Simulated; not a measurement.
# Si4F: what a guessed cell relaxes into, part 3 of 3

Aim: relax a trial structure of Si4F and see where it ends.

DFT PBE, scalar-relativistic, plane waves, PAW. The steps go on from the part before.

### 6 Relaxation on the finer mesh

The end of the coarse run is made exact in the group found at a tolerance of 0.06 Å and reduced to its primitive cell.

input.yaml reads:

```yaml
crystal:
  lattice:
    - [4.3808768742, 0.0, 0.0]
    - [0.0, 4.3808768742, 0.0]
    - [0.0, 0.0, 4.3808768742]
  atoms:
    - { symbol: Si, position: [0.0, 0.0, 0.0] }
    - { symbol: Si, position: [0.5, 0.5, 0.0] }
    - { symbol: Si, position: [0.5, 0.0, 0.5] }
    - { symbol: Si, position: [0.0, 0.5, 0.5] }
    - { symbol: F, position: [0.5, 0.5, 0.5] }
basis:
  ecutwfc: 420
kpoints:
  mp_grid: { grid: [8, 8, 8] }
hamiltonian:
  xc: pbe
scf:
  occupations: { method: gaussian, width: 0.1 }
output:
  forces: true
  stress: true
  eigenvalues: true
relax:
  adjacent_minimum: "off"
  f_tol: 0.01
  max_steps: 80
  cell: { stress_tol: 0.05 }
```

Launch:

```
$ dft run input.yaml --threads 1 --pin off --max-ram 2560MiB --backend cpu --events-out ev --progress --plain --runs-dir out
```

What it wrote:

```text
Warning: RAYON_NUM_THREADS=1 ignored (pool sized by the plan → 1); use --threads N
Engine: dft, x86_64-unknown-linux-gnu
Pseudopotentials: kind: paw
Pseudopotential: Si, paw, valence charge 4, recommended cutoff 420 eV (normal), Si.paw
Pseudopotential: F, paw, valence charge 7, recommended cutoff 420 eV (normal), F.paw
Functional definition: PBE
  parameter kappa = 0.804
  parameter beta = 0.06672455060314922
  exchange = pbe_x(kappa = kappa, mu = beta*pi^2/3)
  correlation = pbe_c(beta = beta)
Crystal: 5 atoms, lattice volume = 84.078 Å³
Basis set: ecut = 420 eV, 1647 PW (Γ), exchange–correlation on 60×60×60 points (8 copies of the dense FFT grid, shifted against one another)
Bands: 17, of which v1, the nominal top of the filled ones, is band 12 counted from 1 (11 counted from 0)
Symmetry: 48 space group operations
Space group: Pm-3m (ITA 221), of the structure as read, at distance tolerance 4.4e-5 Å
k-points: 35 of 512
Non-local potential: Si, projectors of the file, l = 0: 2, l = 1: 2, l = 2: 2
Non-local potential: F, projectors of the file, l = 0: 2, l = 1: 2, l = 2: 1
PAW form: soft (Blöchl's): semilocal exchange-correlation on the pseudo side does not see the compensation charge
PAW one-centre angular grid: Si, 110 points (default); XC on 64 Gauss nodes
PAW one-centre angular grid: F, 110 points (default); XC on 64 Gauss nodes
Initial density: superposition of atomic densities (neutral atoms: chi_scale 0, normalization atom), corrected by the library's trained network
Initial wavefunctions: pseudopotential atomic-orbital guess
Functional: x = pbe(κ = 0.804, μ = 0.2195149727645171), c = pbe(β = 0.06672455060314922)
SCF iter   1: F=—  HF=-3345.819057 eV  |F-HF|=—  |Δ(HF+E_count)|=         —  Δρ=8.66e-3  dr2=9.12e-2  ethr=1.77e-3  ⟨swp⟩=5.9  Hψ=3290  notcnv=0
preconditioner: auto → Kerker (q_TF=auto, 2.198 Å⁻¹)  [metal: Δε(μ)=0.041 eV  Ē_g=8.025 eV  σ=0.100 eV  W_gap=0.23  n_scr=18 (ndim 8)  ℏωp=18.6 eV  f_vac=0.000  D(μ)=2.93/eV (n_scr^D=26)]
SCF iter   2: F=—  HF=-3345.800932 eV  |F-HF|=—  |Δ(HF+E_count)|=   1.81e-2  Δρ=4.10e-3  dr2=1.25e-2  ethr=3.96e-4  ⟨swp⟩=2.7  Hψ=1294  notcnv=0  defer=17
SCF iter   3: F=—  HF=-3345.798160 eV  |F-HF|=—  |Δ(HF+E_count)|=   2.77e-3  Δρ=1.70e-3  dr2=6.02e-3  ethr=5.43e-5  ⟨swp⟩=2.4  Hψ=790  notcnv=0  defer=17
SCF iter   4: F=—  HF=-3345.796123 eV  |F-HF|=—  |Δ(HF+E_count)|=   2.04e-3  Δρ=3.01e-4  dr2=4.12e-5  ethr=2.62e-5  ⟨swp⟩=2.2  Hψ=823  notcnv=0  defer=17
SCF iter   5: F=—  HF=-3345.796421 eV  |F-HF|=—  |Δ(HF+E_count)|=   2.97e-4  Δρ=3.96e-5  dr2=1.38e-6  ethr=1.79e-7  ⟨swp⟩=2.6  Hψ=974  notcnv=0  defer=18
SCF iter   6: F=-3345.796421 eV  HF=-3345.796421 eV  |F-HF|=3.98e-9  |Δ(HF+E_count)|=   1.86e-7  Δρ=1.03e-5  dr2=9.49e-8  ethr=4.35e-10  ⟨swp⟩=8.0  Hψ=2937  notcnv=0
SCF 1 converged in 6 iterations: F = -3345.796421 eV  dr2 = 9.49e-8
relax step   1: F+E_penalty+E_count = -3345.79642094 eV  Δ(F+E_penalty+E_count) = +0.000e0 eV  max|allowed force component| = 2.867e-29 eV/Å  Δτ_max = 0.0000 Å  P = -0.128 GPa  Ω = 84.078 Å³  (6 SCF iters, dr2 threshold 1.00e-7 eV, accepted)
Crystal: 5 atoms, lattice volume = 83.955 Å³
Initial density: handed on by an earlier stage of this run
Initial wavefunctions: those handed on with the density
iter 1 solved again at ethr=3.45e-7 eV; its pass at ethr=3.10e-3 eV (dr2=7.94e-5 eV) is discarded
SCF iter   1: F=—  HF=-3345.796340 eV  |F-HF|=—  |Δ(HF+E_count)|=         —  Δρ=2.14e-4  dr2=8.15e-5  ethr=3.45e-7  ⟨swp⟩=1.0  Hψ=3184  notcnv=0
preconditioner: auto → Kerker (q_TF=auto, 2.199 Å⁻¹)  [metal: Δε(μ)=0.051 eV  Ē_g=8.116 eV  σ=0.100 eV  W_gap=0.28  n_scr=18 (ndim 8)  ℏωp=18.6 eV  f_vac=0.000  D(μ)=3.19/eV (n_scr^D=26)]
SCF iter   2: F=—  HF=-3345.796596 eV  |F-HF|=—  |Δ(HF+E_count)|=   2.56e-4  Δρ=1.23e-4  dr2=1.47e-5  ethr=3.45e-7  ⟨swp⟩=2.3  Hψ=902  notcnv=0
SCF iter   3: F=—  HF=-3345.796593 eV  |F-HF|=—  |Δ(HF+E_count)|=   2.65e-6  Δρ=4.80e-5  dr2=6.10e-6  ethr=6.38e-8  ⟨swp⟩=2.1  Hψ=853  notcnv=0
SCF iter   4: F=—  HF=-3345.796591 eV  |F-HF|=—  |Δ(HF+E_count)|=   2.06e-6  Δρ=1.13e-5  dr2=7.44e-8  ethr=2.65e-8  ⟨swp⟩=2.1  Hψ=815  notcnv=0
SCF iter   5: F=-3345.796591 eV  HF=-3345.796591 eV  |F-HF|=6.44e-10  |Δ(HF+E_count)|=   1.76e-8  Δρ=1.65e-6  dr2=1.75e-9  ethr=1.79e-10  ⟨swp⟩=4.5  Hψ=2096  notcnv=0
SCF 2 converged in 5 iterations: F = -3345.796591 eV  dr2 = 1.75e-9
relax step   2: F+E_penalty+E_count = -3345.79659117 eV  Δ(F+E_penalty+E_count) = -1.702e-4 eV  max|allowed force component| = 6.715e-30 eV/Å  Δτ_max = 0.0000 Å  P = -0.044 GPa  Ω = 83.955 Å³  energy of the carried Pulay correction = +1.040e-4 eV  (5 SCF iters, dr2 threshold 4.11e-8 eV, accepted)
Initial wavefunctions: pseudopotential atomic-orbital guess (no wavefunctions were taken with the density)
iter 1 solved again at ethr=1.20e-7 eV; its pass at ethr=3.10e-3 eV (dr2=2.76e-5 eV) is discarded
SCF iter   1: F=—  HF=-3345.796196 eV  |F-HF|=—  |Δ(HF+E_count)|=         —  Δρ=9.93e-6  dr2=1.50e-8  ethr=1.20e-7  ⟨swp⟩=3.0  Hψ=5003  notcnv=0
preconditioner: auto → Kerker (q_TF=auto, 2.199 Å⁻¹)  [metal: Δε(μ)=0.049 eV  Ē_g=8.118 eV  σ=0.100 eV  W_gap=0.27  n_scr=18 (ndim 8)  ℏωp=18.6 eV  f_vac=0.000  D(μ)=3.19/eV (n_scr^D=26)]
SCF iter   2: F=—  HF=-3345.796470 eV  |F-HF|=—  |Δ(HF+E_count)|=   2.74e-4  Δρ=4.00e-6  dr2=4.82e-9  ethr=6.51e-11  ⟨swp⟩=2.1  Hψ=1038  notcnv=0
SCF iter   3: F=—  HF=-3345.796470 eV  |F-HF|=—  |Δ(HF+E_count)|=   1.02e-9  Δρ=2.05e-6  dr2=7.25e-10  ethr=2.09e-11  ⟨swp⟩=2.4  Hψ=941  notcnv=0
SCF iter   4: F=-3345.796470 eV  HF=-3345.796470 eV  |F-HF|=1.09e-11  |Δ(HF+E_count)|=  5.21e-10  Δρ=2.53e-7  dr2=4.71e-11  ethr=1.00e-12  ⟨swp⟩=2.7  Hψ=2305  notcnv=0
SCF 3 converged in 4 iterations: F = -3345.796470 eV  dr2 = 4.71e-11
relax step   3: F+E_penalty+E_count = -3345.79646965 eV  Δ(F+E_penalty+E_count) = +1.215e-4 eV  max|allowed force component| = 5.496e-30 eV/Å  Δτ_max = 0.0000 Å  P = -0.047 GPa  Ω = 83.955 Å³  stress off target by 4.67e-2 GPa  SCF on the basis re-selected at this cell (its energy is not comparable with the rows above)  (4 SCF iters)
basis re-selected at this cell: Δ(F+E_penalty+E_count) = +1.215e-4 eV, ΔP = -0.003 GPa vs the last step (what re-selecting the basis moved, of the pressure what is left beyond the Pulay correction that the steps carried, after the strain that the cell walked since its last selection, with what the two solves' SCF thresholds leave and, on support functions, any second-order correction that the steps lacked; it is no measure of the basis error at this ecutwfc). This SCF's stress stands 4.67e-2 GPa from its target on what of the cell is left free (relax.cell.stress_tol is 5.00e-2 GPa) and its largest allowed force component is 5.50e-30 eV/Å (relax.f_tol is 1.00e-2 eV/Å): within both
SCF converged after 4 iterations
Free energy (F): -3345.796470 eV
Harris-Foulkes:  -3345.796470 eV  (|F-HF|=1.09e-11)
Internal energy: -3345.780513 eV  (E = F + TS)
E sigma→0 (E₀):  -3345.788491 eV
Entropy (-TS):   -0.015957 eV (-3.191 meV/atom)
Fermi energy:    7.570574 eV
--- Per-component energies (eV) ---
  E_band       = -3.457099
  E_kinetic    = 355.237939
  E_local      = -865.439848  (includes V_loc(G=0)·N_el)
  E_nonlocal   = 176.983712
  E_hartree    = 342.649073
  E_xc         = -296.995571
  E_vxc        = -284.123422  (∫ρ·V_xc dr)
  E_paw        = -2246.796987  (= ΣΔE_a)
  E_vpaw       = -71.415761  (= ΣTr[D̂ρ^β])
  E_aug_tail   = 0.002076  (compensation charges beyond the density's cutoff)
  E_ewald      = -811.420907
  E_smearing   = -0.015957  (= −TS)
  E_closure    = -0.000000  (closes the sum)
  Σ components = -3345.796470   (vs F -3345.796470, Δ=0.00e0)
--- Forces (eV/Å), atoms counted from 1 ---
  atom   1  Si     0.00000000     0.00000000     0.00000000
  atom   2  Si     0.00000000    -0.00000000     0.00000000
  atom   3  Si     0.00000000     0.00000000     0.00000000
  atom   4  Si     0.00000000    -0.00000000    -0.00000000
  atom   5  F      0.00000000     0.00000000    -0.00000000
  max |Σ_I F_I| component: 6.71e-30 eV/Å
--- Stress (GPa, compression-positive) ---
       -0.046703      -0.000000      -0.000000
       -0.000000      -0.046703       0.000000
       -0.000000       0.000000      -0.046703
  P = ⅓ Tr σ = -0.0467 GPa (-0.467 kbar)
--- Band table (eV; the first three rows and the last of 35) ---
  k-point 0: bands = ["-19.6701", "-3.3294", "-2.1557", "-2.1557", "-2.1557", "2.3666", "2.3666", "3.7700", "5.0107", "5.0107", "5.0107", "9.5402", "9.5402", "9.5402", "11.6351", "11.6351", "11.6351"]
  k-point 1: bands = ["-19.6679", "-3.3788", "-2.1434", "-2.1434", "-2.1054", "2.1686", "2.4315", "3.4315", "5.0539", "5.0539", "5.8932", "8.9535", "9.0583", "9.0583", "11.1061", "11.2002", "11.2002"]
  k-point 2: bands = ["-19.6625", "-3.5132", "-2.1131", "-2.1131", "-1.9038", "1.3342", "2.6039", "3.7749", "5.1742", "5.1742", "7.3160", "7.9804", "8.2069", "8.2069", "10.1615", "11.1337", "11.1337"]
  k-point 34: bands = ["-19.6258", "-3.0149", "-3.0149", "-3.0149", "0.8276", "2.5664", "2.5664", "2.5664", "3.3050", "3.3050", "3.3050", "5.7427", "11.9257", "11.9257", "12.9829", "12.9829", "12.9829"]
--- Relaxed structure (2 steps of the walk, 2 accepted, 1 SCFs on fresh bases) ---
  F+E_penalty+E_count = -3345.79646965 eV   max|allowed force component| = 5.496e-30 eV/Å   (the final SCF, on the basis selected at the relaxed cell)
  cell:  # Å, volume = 83.9548 Å³
    - [4.378733390963294, -1.6049416203226965e-35, 0.0]
    - [-1.6049416203226965e-35, 4.378733390963294, -1.6049416203226965e-35]
    - [-1.6049416203226965e-35, -1.6049416203226965e-35, 4.378733390963294]
  atoms:
    - { symbol: Si, position: [-2.1752131238352096e-37, 6.9549577512099445e-37, -2.2896980250896944e-38] }
    - { symbol: Si, position: [0.5, 0.5, 5.7242450627242204e-39] }
    - { symbol: Si, position: [0.5, -1.7745159694445183e-37, 0.5] }
    - { symbol: Si, position: [-3.320062136380068e-37, 0.5, 0.5] }
    - { symbol: F, position: [0.5, 0.5, 0.5] }
```

Run time: 4.7 s. Hardware: 1 thread of Intel Xeon 6975P-C (Granite Rapids), shared host; peak memory 0.42 GiB.

Step by step:

```csv
step,E - E(step 1) (eV/cell),largest force component (eV/Å),pressure (GPa),volume (Å³)
1,0.0000,0.0000,-0.13,84.08
2,-0.0002,0.0000,-0.04,83.95
3,0.0000,0.0000,-0.05,83.95
```

Step 1 is the start. Step 3 repeats the geometry before it on a plane-wave basis chosen anew for that cell, so its energy need not be comparable with the rows above.

|  | before | after | change |
| --- | --- | --- | --- |
| a (Å) | 4.381 | 4.379 | 0.0 % |
| b (Å) | 4.381 | 4.379 | 0.0 % |
| c (Å) | 4.381 | 4.379 | 0.0 % |
| volume (Å³/atom) | 16.82 | 16.79 | -0.1 % |
| shortest distance (Å) | 2.190 | 2.189 | 0.0 % |
| space group (0.01 Å) | Pm-3m | Pm-3m | same |

Forces and stress were held to the start's 48 operations: a distortion of lower symmetry was not tested.

### 7 What came out

What follows sums up all 3 parts. Changes of volume or cell count from the first structure of part 1.

| quantity | value |
| --- | --- |
| symmetry at the end (tolerance 0.05 Å) | space group Pm-3m (No. 221) |
| conventional cell | a = 4.379 Å, b = 4.379 Å, c = 4.379 Å, α = 90.00°, β = 90.00°, γ = 90.00° |
| volume | 16.79 Å³/atom |
| energy over the elements (uncorrected; H, N, O, F and Cl as molecules) | +0.61 eV/atom |
| gap on the mesh | none (metal) |

What this shows: The space group Pm-3m (No. 221) is kept, and the volume per atom grows by 13.6 % from the first guess. The formation energy is positive, so the separate elements lie lower. No finished test with a distortion of lower symmetry is shown, so the end may be a saddle point. A spin-polarised run here lost its starting moments, which speaks against magnetism, though one start doesn't rule it out. Other magnetic orders were not searched.
